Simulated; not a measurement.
# LuRh3B2 (P6/mmm): melt, quench and glass, part 4 of 4

What does a liquid and a glass of the formula of LuRh3B2 (P6/mmm) look like? Random packing, a short run at 2400 K, a quench and a relaxation.

DFT PBEsol, scalar-relativistic, plane waves, PAW. The steps go on from the part before.

## 16. The glass on a finer mesh

The input, input.yaml:

```yaml
crystal:
  lattice:
    - [6.9097515609, 0.0, 0.0]
    - [0.0, 6.9097515609, 0.0]
    - [0.0, 0.0, 6.9097515609]
  atoms:
    - { symbol: B, position: [0.5655129036, 0.8942267282, 0.3389986091] }
    - { symbol: B, position: [0.83191836, 0.4182842569, 0.3536086491] }
    - { symbol: B, position: [0.7920403656, 0.9272721972, 0.0243820532] }
    - { symbol: B, position: [0.2459295237, 0.6523875192, 0.9745314911] }
    - { symbol: B, position: [0.4470235998, 0.2679794224, 0.7161438957] }
    - { symbol: B, position: [0.9508588967, 0.1542076097, 0.9948512244] }
    - { symbol: B, position: [0.2885023606, 0.8371571712, 0.7787702892] }
    - { symbol: B, position: [0.7796046277, 0.3903230996, 0.1005591947] }
    - { symbol: Lu, position: [0.427290746, 0.2644288884, 0.3145737854] }
    - { symbol: Lu, position: [0.9717594859, 0.2004042447, 0.63966117] }
    - { symbol: Lu, position: [0.1108645381, 0.8961862163, 0.2650556301] }
    - { symbol: Lu, position: [0.6641796222, 0.6388814013, 0.6750033341] }
    - { symbol: Rh, position: [0.0069806978, 0.7955641088, 0.8617538767] }
    - { symbol: Rh, position: [0.4610546774, -0.0084316937, 0.6009309402] }
    - { symbol: Rh, position: [0.6515157886, 0.1821772492, 0.9155640684] }
    - { symbol: Rh, position: [0.2481598975, 0.1406008176, 0.927258634] }
    - { symbol: Rh, position: [0.022412896, 0.5810930655, 0.4926414876] }
    - { symbol: Rh, position: [0.3798029603, 0.6614461312, 0.3701073354] }
    - { symbol: Rh, position: [0.7604106382, 0.6861545411, 0.2143869161] }
    - { symbol: Rh, position: [0.4870202479, 0.4888051249, 0.0276362258] }
    - { symbol: Rh, position: [0.2854114481, 0.4954061038, 0.7099096154] }
    - { symbol: Rh, position: [1.0784662906, 0.4223100599, 0.1256093688] }
    - { symbol: Rh, position: [0.4818693836, 0.8662215422, 1.0353298024] }
    - { symbol: Rh, position: [0.7960328574, 0.1170650554, 0.2788066668] }
basis:
  ecutwfc: 420
kpoints:
  mp_grid: { grid: [2, 2, 2] }
hamiltonian:
  xc: pbesol
scf:
  occupations: { method: gaussian, width: 0.05 }
  n_extra_bands: 168
output:
  forces: true
  stress: true
  eigenvalues: true
  populations: true
  dos: { projected: true, de: 0.05 }
  bader: true
```

The run is started by

```bash
dft run input.yaml --threads 8 --pin off --max-ram 14336MiB --backend cpu --events-out ev --progress --plain --runs-dir out
```

What it wrote:

```text
Warning: RAYON_NUM_THREADS=8 ignored (pool sized by the plan → 8); use --threads N
Lu: projections on atomic orbitals take those of the free atom [Kr 4d10] 4f14 5s2 5p6 5d1 6s2, of charge +0.00 (hamiltonian.pseudopotentials.projection_atoms); the dataset's partial waves leave at most 5.1e-5 of an orbital's norm unspanned inside its sphere
scf.n_extra_bands = 168 over 164 filled bands (N_el = 328.0): the run solves 332 bands
Engine: dft, x86_64-unknown-linux-gnu
Pseudopotentials: kind: paw
Pseudopotential: B, paw, valence charge 3, recommended cutoff 420 eV (normal), B.paw
Pseudopotential: Lu, paw, valence charge 25, recommended cutoff 420 eV (normal), Lu.paw
Pseudopotential: Rh, paw, valence charge 17, recommended cutoff 420 eV (normal), Rh.paw
Functional definition: PBEsol
  exchange = pbesol_x
  correlation = pbesol_c
Crystal: 24 atoms, lattice volume = 329.904 Å³
Basis set: ecut = 420 eV, 6451 PW (Γ), exchange–correlation on 96×96×96 points (8 copies of the dense FFT grid, shifted against one another)
Bands: 332, of which v1, the nominal top of the filled ones, is band 164 counted from 1 (163 counted from 0)
Symmetry: 1 space group operations
Space group: P1 (ITA 1), of the structure as read, at distance tolerance 6.9e-5 Å
k-points: 8
Non-local potential: B, projectors of the file, l = 0: 2, l = 1: 2, l = 2: 1
Non-local potential: Lu, projectors of the file, l = 0: 3, l = 1: 2, l = 2: 2, l = 3: 3
Non-local potential: Rh, projectors of the file, l = 0: 3, l = 1: 2, l = 2: 2, l = 3: 1
PAW form: soft (Blöchl's): semilocal exchange-correlation on the pseudo side does not see the compensation charge
PAW frozen core: B, regenerated for the run's functional, and the local potential with it (the file was generated under x = pbe(κ = 0.804, μ = 0.2195149727645171), c = pbe(β = 0.06672455060314922))
PAW frozen core: Lu, regenerated for the run's functional, and the local potential with it (the file was generated under x = pbe(κ = 0.804, μ = 0.2195149727645171), c = pbe(β = 0.06672455060314922))
PAW frozen core: Rh, regenerated for the run's functional, and the local potential with it (the file was generated under x = pbe(κ = 0.804, μ = 0.2195149727645171), c = pbe(β = 0.06672455060314922))
PAW one-centre angular grid: B, 110 points (default); XC on 64 Gauss nodes
PAW one-centre angular grid: Lu, 590 points (default); XC on 64 Gauss nodes
PAW one-centre angular grid: Rh, 590 points (default); XC on 64 Gauss nodes
Initial density: superposition of atomic densities (neutral atoms: chi_scale 0, normalization atom), corrected by the library's trained network
Initial wavefunctions: pseudopotential atomic-orbital guess
Functional: x = pbesol(κ = 0.804, μ = 0.12345679012345678), c = pbesol(β = 0.046)
SCF iter   1: F=—  HF=-135741.029014 eV  |F-HF|=—  |Δ(HF+E_count)|=         —  Δρ=1.44e-2  dr2=8.74e-1  ethr=1.77e-3  ⟨swp⟩=6.0  Hψ=13519  notcnv=0  defer=1207
preconditioner: auto → Kerker (q_TF=auto, 2.726 Å⁻¹)  [metal: Δε(μ)=0.049 eV  Ē_g=21.279 eV  σ=0.050 eV  W_gap=0.48  n_scr=92 (ndim 8)  ℏωp=30.6 eV  f_vac=0.002  D(μ)=15.20/eV (n_scr^D=146)]
SCF iter   2: F=—  HF=-135740.941037 eV  |F-HF|=—  |Δ(HF+E_count)|=   8.80e-2  Δρ=6.84e-3  dr2=2.68e-1  ethr=2.66e-4  ⟨swp⟩=2.0  Hψ=4421  notcnv=0  defer=1217
SCF iter   3: F=—  HF=-135740.909575 eV  |F-HF|=—  |Δ(HF+E_count)|=   3.15e-2  Δρ=1.48e-3  dr2=2.43e-2  ethr=8.18e-5  ⟨swp⟩=2.0  Hψ=1924  notcnv=0  defer=1225
SCF iter   4: F=—  HF=-135740.909247 eV  |F-HF|=—  |Δ(HF+E_count)|=   3.28e-4  Δρ=1.22e-3  dr2=8.57e-3  ethr=7.41e-6  ⟨swp⟩=3.0  Hψ=2707  notcnv=0  defer=1225
SCF iter   5: F=—  HF=-135740.904557 eV  |F-HF|=—  |Δ(HF+E_count)|=   4.69e-3  Δρ=5.09e-4  dr2=9.27e-4  ethr=2.61e-6  ⟨swp⟩=2.8  Hψ=4265  notcnv=0  defer=1264
SCF iter   6: F=—  HF=-135740.904517 eV  |F-HF|=—  |Δ(HF+E_count)|=   3.93e-5  Δρ=2.29e-4  dr2=2.48e-4  ethr=2.83e-7  ⟨swp⟩=2.0  Hψ=2705  notcnv=0  defer=1264
SCF iter   7: F=—  HF=-135740.904503 eV  |F-HF|=—  |Δ(HF+E_count)|=   1.41e-5  Δρ=1.12e-4  dr2=4.97e-5  ethr=7.57e-8  ⟨swp⟩=3.0  Hψ=3172  notcnv=0  defer=1264
SCF iter   8: F=—  HF=-135740.905539 eV  |F-HF|=—  |Δ(HF+E_count)|=   1.04e-3  Δρ=5.34e-5  dr2=1.24e-5  ethr=1.52e-8  ⟨swp⟩=3.0  Hψ=3349  notcnv=0  defer=1264
SCF iter   9: F=—  HF=-135740.905543 eV  |F-HF|=—  |Δ(HF+E_count)|=   3.87e-6  Δρ=2.36e-5  dr2=3.14e-6  ethr=3.78e-9  ⟨swp⟩=2.2  Hψ=2625  notcnv=0  defer=1264
SCF iter  10: F=—  HF=-135740.905542 eV  |F-HF|=—  |Δ(HF+E_count)|=   2.84e-7  Δρ=1.09e-5  dr2=5.48e-7  ethr=9.58e-10  ⟨swp⟩=2.0  Hψ=2695  notcnv=0  defer=1264
SCF iter  11: F=—  HF=-135740.905542 eV  |F-HF|=—  |Δ(HF+E_count)|=   5.15e-8  Δρ=4.99e-6  dr2=1.14e-7  ethr=1.67e-10  ⟨swp⟩=3.0  Hψ=3447  notcnv=0  defer=1264
SCF iter  12: F=-135740.905542 eV  HF=-135740.905542 eV  |F-HF|=5.79e-8  |Δ(HF+E_count)|=   5.92e-8  Δρ=3.14e-6  dr2=5.37e-8  ethr=3.05e-11  ⟨swp⟩=16.6  Hψ=23269  notcnv=0
SCF 1 converged in 12 iterations: F = -135740.905542 eV  dr2 = 5.37e-8
SCF converged after 12 iterations
Free energy (F): -135740.905542 eV
Harris-Foulkes:  -135740.905542 eV  (|F-HF|=5.79e-8)
Internal energy: -135740.887077 eV  (E = F + TS)
E sigma→0 (E₀):  -135740.896310 eV
Entropy (-TS):   -0.018465 eV (-0.769 meV/atom)
Fermi energy:    17.583872 eV
--- Per-component energies (eV) ---
  E_band       = -1347.331366
  E_kinetic    = 8967.206265
  E_local      = -49737.787451  (includes V_loc(G=0)·N_el)
  E_nonlocal   = 6708.289286
  E_hartree    = 19648.377238
  E_xc         = -3778.155737
  E_vxc        = -4682.606581  (∫ρ·V_xc dr)
  E_paw        = -71919.788816  (= ΣΔE_a)
  E_vpaw       = -1899.208425  (= ΣTr[D̂ρ^β])
  E_aug_tail   = 0.010139  (compensation charges beyond the density's cutoff)
  E_ewald      = -45637.238756
  E_core_change = 8.200755  (= ΣΔE_core)
  E_smearing   = -0.018465  (= −TS)
  E_closure    = -0.000000  (closes the sum)
  Σ components = -135740.905542   (vs F -135740.905542, Δ=0.00e0)
--- Forces (eV/Å), atoms counted from 1 ---
  atom   1  B      0.22265478    -0.15243019     0.00114581
  atom   2  B      0.49417928     0.01624535     0.00537079
  atom   3  B     -0.01084995     0.00528994    -0.37647330
  atom   4  B     -0.17857039     0.01357996     0.17928547
  atom   5  B      0.31313036    -0.15768259     0.04828664
  atom   6  B     -0.06587915     0.01306124     1.01425639
  atom   7  B     -0.18203642     0.15695688    -0.19356600
  atom   8  B     -0.22743990    -0.53556700    -0.35482319
  atom   9  Lu    -0.31824710     0.12522465     0.34894924
  atom  10  Lu     0.00102256     0.13349613    -0.27591052
  atom  11  Lu     0.31184905    -0.08081033    -0.40572840
  atom  12  Lu     0.22726264     0.09572877     0.10480685
  atom  13  Rh     0.06609936     0.05490249     0.13550856
  atom  14  Rh    -0.14739352     0.00359663     0.37151655
  atom  15  Rh     1.52565662    -0.32786148    -0.67403356
  atom  16  Rh    -0.26503661    -0.07078245    -0.61219350
  atom  17  Rh    -0.51680597     0.16299742    -0.11337346
  atom  18  Rh     0.35387618    -0.05629408     0.20336620
  atom  19  Rh     0.11483715     0.03308648     0.20867747
  atom  20  Rh    -0.17412009    -0.33646385     0.14473983
  atom  21  Rh    -0.51766618     0.54740649     0.05256875
  atom  22  Rh     0.03069070     0.50428747     0.02124912
  atom  23  Rh    -0.50274082     0.29066330    -0.21358971
  atom  24  Rh    -0.55448165    -0.43857162     0.38007408
  max |Σ_I F_I| component: 1.10e-4 eV/Å
--- Stress (GPa, compression-positive) ---
        2.449324      -5.519849       3.893669
       -5.519848      -0.095076      -2.716082
        3.893669      -2.716082       0.487257
  P = ⅓ Tr σ = 0.9472 GPa (9.472 kbar)
--- Band table (eV; the first three rows and the last of 8) ---
  k-point 0: bands = ["-61.3011", "-61.2321", "-61.1236", "-61.0626", "-60.9896", "-60.9046", "-60.8968", "-60.8710", "-60.8606", "-60.7616", "-60.6361", "-60.5919", "-38.4934", "-38.3988", "-38.1608", "-38.1100", "-29.4762", "-29.4311", "-29.3875", "-29.3016", "-29.2780", "-29.2535", "-29.2275", "-29.1936", "-29.1175", "-29.1021", "-29.0525", "-29.0412", "-29.0376", "-29.0078", "-28.9931", "-28.9666", "-28.9306", "-28.9191", "-28.8820", "-28.8740", "-28.8412", "-28.8058", "-28.7740", "-28.7259", "-28.6937", "-28.6705", "-28.6593", "-28.6440", "-28.6286", "-28.6177", "-28.5890", "-28.5110", "-28.5005", "-28.4711", "-28.4117", "-28.3765", "-9.2896", "-9.2013", "-9.1793", "-9.1525", "-9.0996", "-9.0673", "-9.0431", "-8.9241", "-8.9080", "-8.8957", "-8.8811", "-8.8230", "6.2970", "7.5327", "7.9625", "9.0199", "9.2443", "9.7338", "10.3670", "10.8371", "11.4407", "11.5291", "11.6958", "11.8846", "11.9798", "12.1609", "12.2326", "12.3839", "12.4441", "12.5161", "12.5697", "12.6101", "12.6546", "12.6797", "12.7049", "12.7175", "12.7324", "12.7455", "12.7607", "12.7722", "12.8063", "12.8181", "12.8271", "12.8421", "12.8496", "12.8702", "12.8836", "12.9158", "12.9455", "12.9998", "13.0144", "13.0206", "13.0260", "13.0437", "13.0507", "13.0623", "13.0688", "13.0838", "13.0879", "13.0986", "13.1123", "13.1361", "13.1984", "13.2269", "13.2851", "13.3523", "13.4713", "13.5242", "13.5722", "13.6102", "13.7499", "13.8763", "13.9386", "14.1801", "14.2080", "14.2673", "14.3698", "14.4199", "14.4839", "14.5268", "14.5651", "14.6277", "14.7726", "14.8379", "14.8953", "14.9469", "15.1036", "15.1914", "15.2101", "15.3373", "15.3922", "15.4230", "15.4833", "15.5543", "15.6548", "15.6838", "15.7992", "15.8963", "15.9515", "15.9860", "16.1123", "16.1590", "16.2155", "16.3768", "16.4283", "16.4599", "16.6400", "16.7170", "16.8932", "16.9467", "17.0197", "17.2101", "17.6706", "17.7965", "18.0675", "18.1536", "18.5023", "18.7201", "18.9077", "19.0297", "19.1769", "19.3166", "19.5186", "19.7517", "19.8570", "20.2461", "20.2888", "20.3578", "20.5837", "20.7675", "20.8440", "21.0531", "21.3262", "21.5229", "21.6088", "21.7679", "21.9232", "22.0398", "22.4644", "22.5843", "22.6265", "22.7283", "22.7711", "22.8333", "23.1124", "23.2216", "23.3312", "23.3991", "23.8298", "24.0804", "24.1748", "24.2703", "24.5537", "24.6506", "25.1797", "25.3896", "25.5062", "25.9645", "26.0365", "26.2128", "26.3330", "26.8483", "26.9797", "27.2769", "27.6681", "27.7807", "27.9393", "28.0417", "28.2208", "28.3552", "28.5833", "28.7808", "28.9539", "29.1077", "29.2161", "29.3850", "29.5981", "29.8605", "30.0503", "30.1270", "30.3100", "30.4323", "30.7261", "31.0204", "31.1949", "31.3424", "31.4604", "31.5721", "31.6322", "31.8591", "32.0106", "32.1364", "32.5488", "32.6898", "32.7136", "33.0094", "33.0769", "33.2081", "33.5380", "33.6527", "33.8007", "34.0384", "34.1903", "34.2413", "34.4670", "34.5605", "34.7020", "34.9116", "35.1394", "35.2101", "35.4287", "35.6039", "35.7078", "35.8339", "36.1039", "36.2707", "36.4494", "36.5574", "36.7277", "36.9023", "37.2412", "37.4007", "37.4379", "37.7320", "37.8553", "37.9208", "38.0726", "38.3337", "38.5991", "38.6894", "38.8113", "38.8701", "39.0477", "39.0950", "39.4464", "39.4732", "39.7724", "39.8702", "39.9286", "39.9858", "40.0929", "40.2430", "40.2873", "40.5006", "40.6465", "40.9161", "40.9408", "41.0476", "41.1740", "41.3779", "41.4070", "41.6973", "41.8014", "41.9844", "42.0401", "42.2483", "42.3745", "42.4724", "42.6824", "42.7302", "42.9304", "43.2189", "43.3292", "43.3772", "43.4410", "43.6656", "43.7641", "43.9707", "44.0760", "44.2541", "44.3360", "44.4533", "44.6427", "44.7038", "44.8537", "45.0103", "45.1541", "45.3275", "45.5531", "45.7491"]
[... 3 lines left out ...]
--- Löwdin populations: 24 sites ---
  site symbol       q [e]
     0      B      3.5858
     1      B      3.5273
     2      B      3.5179
     3      B      3.5194
     4      B      3.6093
     5      B      3.4686
     6      B      3.5022
     7      B      3.4272
     8     Lu     24.7083
     9     Lu     24.5190
    10     Lu     24.7128
    11     Lu     24.5302
    12     Rh     16.6888
    13     Rh     16.7032
    14     Rh     16.6165
    15     Rh     16.7057
    16     Rh     16.8684
    17     Rh     16.8286
    18     Rh     16.5746
    19     Rh     16.7306
    20     Rh     16.7062
    21     Rh     16.6246
    22     Rh     16.6364
    23     Rh     16.6040
  spilling = 0.003306 (of n_electrons = 328.000000)
--- Bader charges: 24 sites ---
  site symbol  charge [e]  shift [e]
     0      B     -0.0247     0.0070
     1      B     -0.1567     0.0063
     2      B     -0.0053     0.0066
     3      B      0.0563     0.0069
     4      B      0.0579     0.0091
     5      B     -0.0740     0.0051
     6      B      0.1110     0.0052
     7      B      0.0959     0.0060
     8     Lu      1.5413     0.0000
     9     Lu      1.5855     0.0001
    10     Lu      1.4987     0.0000
    11     Lu      1.6524     0.0001
    12     Rh     -0.5951     0.0057
    13     Rh     -0.7720     0.0066
    14     Rh     -0.5333     0.0062
    15     Rh     -0.4629     0.0030
    16     Rh     -0.7597     0.0031
    17     Rh     -0.5486     0.0020
    18     Rh     -0.3271     0.0057
    19     Rh     -0.3984     0.0036
    20     Rh     -0.5885     0.0051
    21     Rh     -0.2967     0.0035
    22     Rh     -0.3359     0.0037
    23     Rh     -0.7202     0.0039
  estimated error of the sums over rays = 9.1e-4 e
```

It took 31 s on 8 threads of Intel Xeon 6975P-C (Granite Rapids), shared host; peak memory 3.3 GiB.

Result: volume 13.746 Å³/atom, pressure 0.95 GPa, a metal on this mesh.

Counts of states by energy window, in eV from the Fermi level:

| from | to | total | Rh 4d | Lu 4f | Lu 5d | B 2p |
| --- | --- | --- | --- | --- | --- | --- |
| -7 | -6 | 5.49 | 2.22 | 0.03 | 0.22 | 1.70 |
| -6 | -5 | 15.29 | 8.21 | 0.69 | 0.51 | 4.15 |
| -5 | -4 | 75.69 | 15.09 | 53.96 | 0.98 | 3.98 |
| -4 | -3 | 25.74 | 19.21 | 0.91 | 1.35 | 2.59 |
| -3 | -2 | 25.07 | 20.01 | 0.22 | 1.57 | 1.75 |
| -2 | -1 | 24.15 | 19.44 | 0.10 | 1.46 | 1.65 |
| -1 | 0 | 14.22 | 10.11 | 0.02 | 1.26 | 1.51 |
| 0 | 1 | 10.24 | 5.22 | 0.01 | 1.75 | 1.98 |
| 1 | 2 | 12.09 | 4.48 | 0.01 | 3.56 | 2.54 |
| 2 | 3 | 10.23 | 2.80 | 0.00 | 3.84 | 2.15 |
| 3 | 4 | 11.95 | 2.31 | 0.00 | 5.22 | 2.26 |
| 4 | 5 | 11.78 | 1.75 | 0.00 | 5.64 | 2.09 |
| 5 | 6 | 13.91 | 1.70 | 0.00 | 5.46 | 3.40 |

## 17. Outcome

What follows sums up all 4 parts.

| quantity | value |
| --- | --- |
| liquid: length | 240 steps of 2 fs |
| liquid: temperature, first and last step | 2300 and 1919 K |
| liquid: temperature, second half | mean 2462 K, from 1841 to 3425 K |
| liquid: potential energy, second half | +265 meV/atom from this run's first step |
| quench: length | 240 steps of 2 fs |
| quench: temperature, first and last step | 2300 and 470 K |
| quench: temperature, second half | mean 873 K, from 406 to 1757 K |
| quench: potential energy, second half | -163 meV/atom from this run's first step |
| glass over crystal | +375 meV/atom |
| volume of glass over crystal | 1.085 |
| gap on the mesh, glass and crystal | none (metal), none (metal) |

Liquid: Against a set 2400 K the second half averages 2462 K with a spread of 387 K (in equilibrium 24 atoms would scatter by about 400 K, over a far longer run). Bonds change: the first event comes at 136.0 fs (B1–B3 breaks). No element travels much more than 1 Å, so the liquid hasn't yet diffused. Quench: Under a schedule from 2400 to 300 K over 480 fs, the atoms average 509 K over the last tenth of the run. Such a rate, of order 10^16 K/s, is far beyond any furnace or quench, and the atoms lag the set-point. The bonding pattern changes, first at 12.0 fs: B3–B6 forms. The glass lies 375 meV/atom above the crystal at +8.5 % in volume. It was relaxed at the zone centre and read on a 2×2×2 mesh, where it is no exact minimum (largest force component 1.53 eV/Å), and it is one small sample. The runs last under a picosecond at the zone centre alone, so the structures keep a memory of the random packing. Spin–orbit coupling is left out.
